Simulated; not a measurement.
# SiO2: Mo on a Si site, part 3 of 4

What does Mo on a Si site do to the electrons of SiO2? The defect is relaxed in a supercell and its densities are compared with the perfect crystal's.

DFT PBE, scalar-relativistic, plane waves, PAW. Earlier steps stand in the parts before.

## 4. The neutral defect

Contents of input.yaml:

```yaml
crystal:
  lattice:
    - [-4.9329, 4.9329, 6.4645]
    - [4.9329, -4.9329, 6.4645]
    - [4.9329, 4.9329, -6.4645]
  atoms:
    - { symbol: Mo, position: [0.6690485319, 0.1692657287, 0.3372068809], spin: 0.94 }
    - { symbol: Si, position: [0.1549192969, 0.654985342, 0.3097032417] }
    - { symbol: Si, position: [0.1731133907, 0.1563265456, 0.8251146263] }
    - { symbol: Si, position: [0.6524640424, 0.6692970074, 0.8252168518] }
    - { symbol: Si, position: [0.7776800481, 0.4678554499, -0.0009664539] }
    - { symbol: Si, position: [0.27874013, 0.9568888564, -0.006367972] }
    - { symbol: Si, position: [0.2783699086, 0.4666326975, 0.496696715] }
    - { symbol: Si, position: [0.8082789641, 0.9670953913, 0.5123472615] }
    - { symbol: Si, position: [0.0914934105, 0.0914159231, 0.1825152605] }
    - { symbol: Si, position: [0.5952767129, 0.5956000174, 0.1900559741] }
    - { symbol: Si, position: [0.5929318976, 0.090189366, 0.6740021304] }
    - { symbol: Si, position: [0.0815222718, 0.5842616343, 0.6743576138] }
    - { symbol: Si, position: [0.7154760193, 0.0371109163, -0.0065753717] }
    - { symbol: Si, position: [0.2218059265, 0.5317291882, -0.0007200413] }
    - { symbol: Si, position: [0.2183955796, 0.0302061264, 0.4964516246] }
    - { symbol: Si, position: [0.7044070674, 0.5461097041, 0.5123696965] }
    - { symbol: O, position: [0.0823817703, 0.0367585205, 0.317936686] }
    - { symbol: O, position: [0.5775015402, 0.5458558975, 0.3250542389] }
    - { symbol: O, position: [0.5819964772, 0.0202842685, 0.7963991296] }
    - { symbol: O, position: [0.0850719158, 0.5279940259, 0.8129223813] }
    - { symbol: O, position: [0.6300504821, 0.363863463, 0.4764970972], spin: 0.2 }
    - { symbol: O, position: [0.1562554442, 0.8393954269, 0.4453254513] }
    - { symbol: O, position: [0.1709371221, 0.3415210419, 0.9544519693] }
    - { symbol: O, position: [0.6586289555, 0.8552023701, 0.9665019385] }
    - { symbol: O, position: [0.4572446234, -0.0175300373, 0.166400057], spin: 0.06 }
    - { symbol: O, position: [0.9643978323, 0.5132741562, 0.1769831828] }
    - { symbol: O, position: [0.9859859993, 0.0075726599, 0.6987434133] }
    - { symbol: O, position: [0.4613225609, 0.5267237236, 0.6892846741] }
    - { symbol: O, position: [0.6396029801, 0.4556864959, 0.0526155194] }
    - { symbol: O, position: [0.1375641371, 0.955126856, 0.0447565885] }
    - { symbol: O, position: [0.1285096537, 0.4528089822, 0.533951075] }
    - { symbol: O, position: [0.6539250256, 0.9701148267, 0.5435622096] }
    - { symbol: O, position: [0.8467673054, 0.1141076736, 0.4773568588], spin: 0.2 }
    - { symbol: O, position: [0.2891198298, 0.6062808185, 0.4454924477] }
    - { symbol: O, position: [0.3082715121, 0.1115741181, 0.966174958] }
    - { symbol: O, position: [0.7840291721, 0.6132221641, 0.9542043522] }
    - { symbol: O, position: [0.709971056, 0.1847192234, 0.1661390996], spin: 0.06 }
    - { symbol: O, position: [0.2131313344, 0.6641299629, 0.1773492085] }
    - { symbol: O, position: [0.2280714035, 0.1629301233, 0.6889817873] }
    - { symbol: O, position: [0.7131185183, 0.6918354512, 0.6988555106] }
    - { symbol: O, position: [0.90773788, 0.0898235136, 0.0443873697] }
    - { symbol: O, position: [0.4133287234, 0.597810243, 0.0526443973] }
    - { symbol: O, position: [0.4054548855, 0.0810323684, 0.5335727231] }
    - { symbol: O, position: [0.890052031, 0.5737550456, 0.5437338161] }
    - { symbol: O, position: [0.2359334557, 0.2815834575, 0.3182521502] }
    - { symbol: O, position: [0.7479688616, 0.7803235385, 0.3246175209] }
    - { symbol: O, position: [0.7277138707, 0.2851485068, 0.8125731145] }
    - { symbol: O, position: [0.2149978749, 0.7764689776, 0.7966833445] }
magnetization:
  spin_polarized: true
basis:
  ecutwfc: 420
  fft_grid_basis: typed
kpoints:
  mp_grid: { grid: [2, 2, 2] }
hamiltonian:
  xc: pbe
  pseudopotentials: { kind: paw }
scf:
  occupations: { method: gaussian, width: 0.05 }
output:
  forces: true
  stress: false
  eigenvalues: true
  bader: true
  write_density: true
  volumetric_format: npy
  populations: true
```

Launch:

```sh
$ dft run input.yaml --threads 4 --pin off --max-ram 10240MiB --backend cpu --events-out ev --progress --plain --runs-dir out
```

The log of the run:

```text
Warning: RAYON_NUM_THREADS=4 ignored (pool sized by the plan → 4); use --threads N
Engine: dft, x86_64-unknown-linux-gnu
Pseudopotentials: kind: paw
Pseudopotential: Mo, paw, valence charge 14, recommended cutoff 420 eV (normal), Mo.paw
Pseudopotential: Si, paw, valence charge 4, recommended cutoff 420 eV (normal), Si.paw
Pseudopotential: O, paw, valence charge 6, recommended cutoff 420 eV (normal), O.paw
Functional definition: PBE
  parameter kappa = 0.804
  parameter beta = 0.06672455060314922
  exchange = pbe_x(kappa = kappa, mu = beta*pi^2/3)
  correlation = pbe_c(beta = beta)
Crystal: 48 atoms, lattice volume = 629.216 Å³
Basis set: ecut = 420 eV, 12345 PW (Γ), exchange–correlation on 128×128×128 points (8 copies of the dense FFT grid, shifted against one another)
Bands: 182, of which v1, the nominal top of the filled ones, is band 133 counted from 1 (132 counted from 0)
Symmetry: 1 space group operations
Space group: P1 (ITA 1), of the structure as read, at distance tolerance 8.6e-5 Å
Magnetic group: BNS 1.1 (UNI 1), of the structure as read, at distance tolerance 8.6e-5 Å
k-points: 8
Non-local potential: Mo, projectors of the file, l = 0: 3, l = 1: 2, l = 2: 2, l = 3: 1
Non-local potential: Si, projectors of the file, l = 0: 2, l = 1: 2, l = 2: 2
Non-local potential: O, projectors of the file, l = 0: 2, l = 1: 2, l = 2: 1
PAW form: soft (Blöchl's): semilocal exchange-correlation on the pseudo side does not see the compensation charge
PAW one-centre angular grid: Mo, 590 points (default); XC on 64 Gauss nodes
PAW one-centre angular grid: Si, 110 points (default); XC on 64 Gauss nodes
PAW one-centre angular grid: O, 110 points (default); XC on 64 Gauss nodes
Initial density: superposition of atomic densities (chi_scale 0.1, normalization cell, long waves kept (reshape's long-wave potential 0.20 eV rms))
Starting moments: Σ|m| = 1.46 μB on 5 of 48 sites
Initial wavefunctions: pseudopotential atomic-orbital guess
Functional: x = pbe(κ = 0.804, μ = 0.2195149727645171), c = pbe(β = 0.06672455060314922)
SCF iter   1: F=—  HF=-32708.981775 eV  |F-HF|=—  |Δ(HF+E_count)|=         —  Δρ=6.09e-2 (↑6.09e-2 ↓5.92e-2)  dr2=8.14e1  dr2_m=4.87e-1  M=2.000 μB ∫|m|=2.033 μB  β_m=0.30  ethr=3.10e-3  ⟨swp⟩=6.3  Hψ=11878  notcnv=0  defer=503
Mixer restart at iter 1: flushing history
preconditioner: auto → Resta (q_TF=auto, 2.364 Å⁻¹)  ε∞=3.4  [insulator: Δε(μ)=0.376 eV  Ē_g=13.303 eV  σ=0.050 eV  W_gap=1.00  n_scr=152 (ndim 8)  ℏωp=20.6 eV  f_vac=0.034  D(μ)=0.00/eV (n_scr^D=0)  ε∞_Penn≈3.4]
spin=Collinear: Resta preconditioning applied to the charge; magnetization (m = ρ↑ − ρ↓) channel mixes plain (no charge-response kernel on spin).
SCF iter   2: F=—  HF=-32695.886659 eV  |F-HF|=—  |Δ(HF+E_count)|=    1.31e1  Δρ=3.03e-2 (↑3.03e-2 ↓2.91e-2)  dr2=1.96e1  dr2_m=2.63e-1  M=2.000 μB ∫|m|=2.043 μB  β_m=0.42  ethr=3.10e-3  ⟨swp⟩=2.1  Hψ=5431  notcnv=0  defer=688
SCF iter   3: F=—  HF=-32697.975737 eV  |F-HF|=—  |Δ(HF+E_count)|=    2.09e0  Δρ=1.32e-2 (↑1.32e-2 ↓1.32e-2)  dr2=2.39e0  dr2_m=5.71e-2  M=2.000 μB ∫|m|=2.062 μB  β_m=0.70  ethr=3.10e-3  ⟨swp⟩=2.2  Hψ=4883  notcnv=0  defer=688
SCF iter   4: F=—  HF=-32699.404929 eV  |F-HF|=—  |Δ(HF+E_count)|=    1.43e0  Δρ=1.63e-3 (↑1.63e-3 ↓1.59e-3)  dr2=6.93e-2  dr2_m=5.44e-4  M=2.000 μB ∫|m|=2.080 μB  β_m=0.83  ethr=9.00e-4  ⟨swp⟩=2.5  Hψ=5346  notcnv=0  defer=692
SCF iter   5: F=—  HF=-32699.445056 eV  |F-HF|=—  |Δ(HF+E_count)|=   4.01e-2  Δρ=8.37e-4 (↑8.16e-4 ↓8.37e-4)  dr2=1.28e-2  dr2_m=3.98e-5  M=2.000 μB ∫|m|=2.078 μB  β_m=0.83  ethr=2.60e-5  ⟨swp⟩=2.0  Hψ=4785  notcnv=0  defer=692
SCF iter   6: F=—  HF=-32699.456105 eV  |F-HF|=—  |Δ(HF+E_count)|=   1.10e-2  Δρ=3.83e-4 (↑3.83e-4 ↓3.74e-4)  dr2=2.55e-3  dr2_m=1.30e-5  M=2.000 μB ∫|m|=2.077 μB  β_m=0.77  ethr=4.82e-6  ⟨swp⟩=2.0  Hψ=4982  notcnv=0  defer=692
SCF iter   7: F=—  HF=-32699.456342 eV  |F-HF|=—  |Δ(HF+E_count)|=   2.38e-4  Δρ=1.00e-4 (↑1.00e-4 ↓9.04e-5)  dr2=2.16e-4  dr2_m=1.44e-6  M=2.000 μB ∫|m|=2.077 μB  β_m=0.87  ethr=9.58e-7  ⟨swp⟩=2.0  Hψ=4713  notcnv=0  defer=692
SCF iter   8: F=—  HF=-32699.456521 eV  |F-HF|=—  |Δ(HF+E_count)|=   1.79e-4  Δρ=6.05e-5 (↑6.05e-5 ↓5.98e-5)  dr2=7.29e-5  dr2_m=2.27e-8  M=2.000 μB ∫|m|=2.077 μB  β_m=0.77  ethr=8.11e-8  ⟨swp⟩=2.0  Hψ=5024  notcnv=0  defer=692
SCF iter   9: F=—  HF=-32699.456492 eV  |F-HF|=—  |Δ(HF+E_count)|=   2.92e-5  Δρ=1.14e-5 (↑1.10e-5 ↓1.14e-5)  dr2=3.31e-6  dr2_m=1.45e-8  M=2.000 μB ∫|m|=2.077 μB  β_m=0.86  ethr=2.74e-8  ⟨swp⟩=2.0  Hψ=4528  notcnv=0  defer=692
SCF iter  10: F=—  HF=-32699.456495 eV  |F-HF|=—  |Δ(HF+E_count)|=   2.95e-6  Δρ=6.98e-6 (↑6.88e-6 ↓6.98e-6)  dr2=9.83e-7  dr2_m=9.17e-10  M=2.000 μB ∫|m|=2.077 μB  β_m=0.77  ethr=1.24e-9  ⟨swp⟩=2.0  Hψ=4484  notcnv=0  defer=692
SCF iter  11: F=—  HF=-32699.456495 eV  |F-HF|=—  |Δ(HF+E_count)|=   1.72e-7  Δρ=2.80e-6 (↑2.80e-6 ↓2.77e-6)  dr2=1.43e-7  dr2_m=2.54e-10  M=2.000 μB ∫|m|=2.077 μB  β_m=0.70  ethr=3.70e-10  ⟨swp⟩=2.0  Hψ=4528  notcnv=0  defer=692
SCF iter  12: F=—  HF=-32699.456495 eV  |F-HF|=—  |Δ(HF+E_count)|=   4.05e-8  Δρ=8.95e-7 (↑8.63e-7 ↓8.95e-7)  dr2=2.31e-8  dr2_m=4.61e-11  M=2.000 μB ∫|m|=2.077 μB  β_m=0.75  ethr=5.37e-11  ⟨swp⟩=2.0  Hψ=4464  notcnv=0  defer=692
SCF iter  13: F=-32699.456495 eV  HF=-32699.456495 eV  |F-HF|=9.06e-10  |Δ(HF+E_count)|=   2.19e-8  Δρ=3.00e-7 (↑3.00e-7 ↓2.90e-7)  dr2=2.57e-9  dr2_m=7.90e-12  M=2.000 μB ∫|m|=2.077 μB  ethr=8.68e-12  ⟨swp⟩=12.2  Hψ=17303  notcnv=0
SCF 1 converged in 13 iterations: F = -32699.456495 eV  dr2 = 2.57e-9
SCF converged after 13 iterations
Magnetization: 2.0000 μB (134.0000 up, 132.0000 down)
Absolute magnetization: 2.0826 μB (∫|ρ↑−ρ↓|, with the PAW one-centre terms)
Spin contamination: 0.0050 ħ² per cell (⟨S²⟩ above its minimum at these occupations)
Per-site moments (μB) at R_I (Å): [(0.9375158297200029, 0.7835477929423347), (3.634633780357032e-6, 0.66911245766049), (9.14406045709741e-5, 0.6706295363757974), (9.125632410386035e-5, 0.6705905104309859), (4.4301587928146974e-6, 0.6696558988899063), (0.003793944866806145, 0.6691842908042935), (2.7042404270767074e-6, 0.6695563191849245), (0.0031043048361119765, 0.6703179094202137), (3.366192632839381e-5, 0.6697823742161453), (0.00013074817701798987, 0.6707786566055264), (0.00011263922108465463, 0.6682581282946083), (0.00011285064540709615, 0.6682354803738981), (0.003769096045955232, 0.6691969202415963), (4.629800430091242e-6, 0.6696186282573539), (2.7918247761468067e-6, 0.6696206506400306), (0.0030885339661597495, 0.6701647452995066), (6.731168446204583e-5, 0.6703117627435361), (0.00036926585895918516, 0.6701647452995066), (0.0009051518112250732, 0.6682581282946083), (5.922468917250724e-5, 0.6699285225956931), (0.038817910486025266, 0.6734235431941248), (1.5313866588329207e-5, 0.6691241830971163), (0.00011635975544857996, 0.6706295363757974), (0.0008232444588733509, 0.6716930886456433), (0.06012833886913305, 0.6691842908042935), (4.2758126376873145e-5, 0.6696558988899063), (-0.00026171860002771895, 0.6714492462209577), (0.0002494045993880712, 0.6710045196373381), (0.000100496458262795, 0.6708021087813029), (0.0009681710803037094, 0.6697823742161453), (5.796253591542546e-5, 0.6702074858491238), (0.0009206281842395724, 0.6697779911161154), (0.03860959616047747, 0.6733259391948441), (1.5525839139816804e-5, 0.66911245766049), (0.0008237077669109865, 0.6716089173540359), (0.00011340906399914156, 0.6705905104309859), (0.05952272857835468, 0.6691969202415963), (4.2415617864208344e-5, 0.6696186282573539), (0.0002504603304179668, 0.6709768238450952), (-0.00023850090719047907, 0.671379064835751), (0.000931053844553987, 0.6698077784666605), (0.00010184550440923377, 0.6707786566055264), (5.911932866937593e-5, 0.6701392948393662), (0.000923466011861949, 0.6698378017727823), (7.266018307668214e-5, 0.6702321986525727), (0.00038587650153971607, 0.6703179094202137), (5.764387824805908e-5, 0.6699775401686565), (0.0008916689485127102, 0.6682354803738981)]
Free energy (F): -32699.456495 eV
Harris-Foulkes:  -32699.456495 eV  (|F-HF|=9.06e-10)
Internal energy: -32699.456495 eV  (E = F + TS)
E sigma→0 (E₀):  -32699.456495 eV
Fermi energy:    6.556968 eV
--- Per-component energies (eV) ---
  E_band       = -1369.291676
  E_kinetic    = 6821.232720
  E_local      = -17733.364950  (includes V_loc(G=0)·N_el)
  E_nonlocal   = 2042.869463
  E_hartree    = 6416.325953
  E_xc         = -3393.805002
  E_vxc        = -3971.701929  (∫ρ·V_xc dr)
  E_paw        = -15983.278470  (= ΣΔE_a)
  E_vpaw       = -1361.058980  (= ΣTr[D̂ρ^β])
  E_aug_tail   = 0.082288  (compensation charges beyond the density's cutoff)
  E_ewald      = -10869.518496
  E_smearing   = -0.000000  (= −TS)
  E_closure    = 0.000000  (closes the sum)
  Σ components = -32699.456495   (vs F -32699.456495, Δ=0.00e0)
--- Forces (eV/Å), atoms counted from 1 ---
  atom   1  Mo     0.02451166     0.01890726     0.00786391
  atom   2  Si    -0.00171808     0.00297917    -0.00103752
  atom   3  Si    -0.00081386     0.00853109    -0.00658491
  atom   4  Si     0.01306058    -0.00380075     0.00905216
  atom   5  Si     0.00737111    -0.00079653     0.00502770
  atom   6  Si    -0.00260756    -0.00245379    -0.00369162
  atom   7  Si     0.00029655    -0.00014092    -0.00458499
  atom   8  Si    -0.00073740     0.01542750    -0.00431341
  atom   9  Si    -0.00155513    -0.00023207     0.00067954
  atom  10  Si     0.00130936     0.00410563    -0.00244122
  atom  11  Si     0.00062199    -0.00334565     0.00002762
  atom  12  Si    -0.00698877    -0.00069647     0.00142592
  atom  13  Si    -0.00813042     0.00029801     0.00121285
  atom  14  Si     0.00142509     0.00632547    -0.00120698
  atom  15  Si    -0.00262799    -0.00724426     0.00083563
  atom  16  Si     0.01364594     0.00151081    -0.00677918
  atom  17  O     -0.00020813     0.00438263     0.00177458
  atom  18  O     -0.00130169    -0.00604364     0.00379959
  atom  19  O     -0.00354739    -0.00259960     0.00217662
  atom  20  O      0.00096117    -0.00146660    -0.00154102
  atom  21  O     -0.02217963    -0.00177956    -0.00616086
  atom  22  O     -0.00022010     0.00166150     0.00161125
  atom  23  O      0.00039050    -0.00236127     0.00116573
  atom  24  O      0.00551915     0.00017064    -0.00605469
  atom  25  O     -0.00884214    -0.00236456    -0.01089996
  atom  26  O      0.00098846    -0.00053775    -0.00043894
  atom  27  O      0.00010408    -0.01627150    -0.00074387
  atom  28  O     -0.00479723     0.00320969    -0.00332670
  atom  29  O     -0.00230675    -0.00066105    -0.00180585
  atom  30  O      0.00256377    -0.00172346    -0.00206428
  atom  31  O      0.00080001     0.00157271    -0.00288517
  atom  32  O      0.00820500    -0.00294974    -0.00019692
  atom  33  O     -0.00215738    -0.01464581     0.01126762
  atom  34  O      0.00155900    -0.00277146     0.00058122
  atom  35  O      0.00108175     0.00478914     0.00636710
  atom  36  O     -0.00257155     0.00428813    -0.00482370
  atom  37  O      0.00507893    -0.00473178     0.00243732
  atom  38  O      0.00116372     0.00022168     0.00015382
  atom  39  O      0.00295524    -0.00125138     0.00322221
  atom  40  O     -0.01685978    -0.00005374     0.00446503
  atom  41  O     -0.00098904     0.00026119     0.00063066
  atom  42  O     -0.00131613    -0.00329806     0.00071094
  atom  43  O      0.00061961     0.00000023     0.00557503
  atom  44  O     -0.00146659     0.00602496     0.00143224
  atom  45  O      0.00367427     0.00013909    -0.00028209
  atom  46  O     -0.00148958     0.00032375    -0.00050773
  atom  47  O     -0.00386483     0.00171395    -0.00018661
  atom  48  O      0.00139138    -0.00262180    -0.00093761
  max |Σ_I F_I| component: 1.16e-6 eV/Å
--- Band table (eV; the first three rows and the last of 16) ---
[... 4 lines left out ...]
--- Löwdin populations: 48 sites ---
  site symbol       q [e]    m [muB]
     0     Mo     12.5000     1.6180
     1     Si      2.2103     0.0001
     2     Si      2.2177     0.0007
     3     Si      2.2178     0.0007
     4     Si      2.2106     0.0003
     5     Si      2.2480     0.0118
     6     Si      2.2136     0.0003
     7     Si      2.2510     0.0068
     8     Si      2.2143     0.0000
     9     Si      2.2138     0.0005
    10     Si      2.2166     0.0005
    11     Si      2.2169     0.0005
    12     Si      2.2481     0.0117
    13     Si      2.2105     0.0003
    14     Si      2.2137     0.0003
    15     Si      2.2511     0.0067
    16      O      6.7816     0.0000
    17      O      6.7824     0.0005
    18      O      6.7829     0.0010
    19      O      6.7868     0.0001
    20      O      6.6901     0.0554
    21      O      6.7845     0.0000
    22      O      6.7834     0.0001
    23      O      6.7824     0.0011
    24      O      6.6856     0.0867
    25      O      6.7842     0.0000
    26      O      6.7798    -0.0003
    27      O      6.7816     0.0002
    28      O      6.7803     0.0000
    29      O      6.7838     0.0013
    30      O      6.7836     0.0000
    31      O      6.7848     0.0013
    32      O      6.6900     0.0552
    33      O      6.7845     0.0000
    34      O      6.7825     0.0011
    35      O      6.7833     0.0001
    36      O      6.6856     0.0858
    37      O      6.7842     0.0000
    38      O      6.7816     0.0002
    39      O      6.7798    -0.0003
    40      O      6.7838     0.0012
    41      O      6.7802     0.0000
    42      O      6.7836     0.0000
    43      O      6.7849     0.0013
    44      O      6.7815     0.0000
    45      O      6.7823     0.0005
    46      O      6.7869     0.0001
    47      O      6.7828     0.0010
  spilling = 0.013048 (of n_electrons = 266.000000)
--- Bader charges: 48 sites ---
  site symbol  charge [e]  shift [e]    m [muB]
     0     Mo      2.1705     0.0057     1.5764
     1     Si      3.2917     0.0109     0.0000
     2     Si      3.2846     0.0110     0.0002
     3     Si      3.2845     0.0110     0.0002
     4     Si      3.2904     0.0109     0.0000
     5     Si      3.2778     0.0111     0.0056
     6     Si      3.2898     0.0109     0.0000
     7     Si      3.2766     0.0111     0.0043
     8     Si      3.2897     0.0109     0.0001
     9     Si      3.2878     0.0109     0.0002
    10     Si      3.2916     0.0108     0.0002
    11     Si      3.2915     0.0105     0.0002
    12     Si      3.2778     0.0111     0.0055
    13     Si      3.2904     0.0109     0.0000
    14     Si      3.2898     0.0109     0.0000
    15     Si      3.2766     0.0111     0.0042
    16      O     -1.6435     0.0055     0.0003
    17      O     -1.6445     0.0054     0.0010
    18      O     -1.6447     0.0054     0.0023
    19      O     -1.6485     0.0054     0.0003
    20      O     -1.3570     0.0015     0.0811
    21      O     -1.6453     0.0054     0.0001
    22      O     -1.6451     0.0054     0.0003
    23      O     -1.6432     0.0055     0.0018
    24      O     -1.3481     0.0015     0.1082
    25      O     -1.6453     0.0054     0.0002
    26      O     -1.6401     0.0056     0.0004
    27      O     -1.6446     0.0054     0.0007
    28      O     -1.6420     0.0055     0.0003
    29      O     -1.6443     0.0054     0.0020
    30      O     -1.6449     0.0054     0.0002
    31      O     -1.6493     0.0053     0.0029
    32      O     -1.3571     0.0014     0.0809
    33      O     -1.6453     0.0054     0.0001
    34      O     -1.6433     0.0055     0.0018
    35      O     -1.6450     0.0054     0.0003
    36      O     -1.3480     0.0015     0.1073
    37      O     -1.6452     0.0054     0.0002
    38      O     -1.6446     0.0054     0.0007
    39      O     -1.6402     0.0056     0.0004
    40      O     -1.6443     0.0054     0.0019
    41      O     -1.6420     0.0055     0.0003
    42      O     -1.6450     0.0054     0.0002
    43      O     -1.6494     0.0053     0.0030
    44      O     -1.6436     0.0055     0.0003
    45      O     -1.6444     0.0055     0.0011
    46      O     -1.6486     0.0054     0.0002
    47      O     -1.6447     0.0051     0.0023
  estimated error of the sums over rays = 6.0e-4 e
```

Run time: 2 min. Hardware: 4 threads of AMD EPYC 9R45 (Zen 5), shared host; peak memory 3.3 GiB.

Spin density, up less down.

Spin density, up less down in a lattice plane of the grid's cell (edges 9.51 and 9.51 Å, at 0.325 of the third edge), which holds Mo and Si and O.

Ten even steps from '0' (0.00 e/Å³) to '9' (0.58 e/Å³):
```
000000000000000000000000
000000000000000000000000
000000000000000000000000
000000000000000000000000
000000000000000000000000
000000000000000000000000
000000000000000000000000
000000000000000000000000
000000000000000000000000
000000000000000000000000
000000000000000000000000
000000000000000000000000
000000000000000000000000
000000000000000011000000
000000000000000187100000
000000000000015487510000
000000000000029879810000
000000000000003991100000
000000000000001330000000
000000000000000000000000
```
Columns run along the first of these edges and rows up along the second, over one cell in 24 and 20 even steps from the bottom left corner. Atoms in the plane (fractional): Mo at (0.67, 0.17), Si at (0.15, 0.65), O at (0.08, 0.04), O at (0.58, 0.55), O at (0.24, 0.28), O at (0.75, 0.78).

*What does the spin density show?*

- The supercell carries 2.0 μB.

Density of the defect cell less that of the perfect one in a lattice plane of the grid's cell (edges 9.51 and 9.51 Å, at 0.325 of the third edge), which holds Mo and Si and O.

Ten even steps from '0' (-1.35 e/Å³) to '9' (6.41 e/Å³):
```
111111111111111111111111
111111111111111111111111
111111111111111111111111
111111111111111110132111
111111111111111111332111
111111111111111111211111
111111111111111111111111
111111111111122111111111
111111111111231011111111
111111111111120011111111
111111111111111111111111
111111111111111111111111
111111111111111111111111
111111111111111111111111
111111111111111132111111
111111111111112696211111
111111111111114898311111
111111111111112563111111
121111111111111211111111
111111111111111111111111
```
Columns run along the first of these edges and rows up along the second, over one cell in 24 and 20 even steps from the bottom left corner. Atoms in the plane (fractional): Mo at (0.67, 0.17), Si at (0.15, 0.65), O at (0.08, 0.04), O at (0.58, 0.55), O at (0.24, 0.28), O at (0.75, 0.78).

(Part 3 of 4 ends here.)
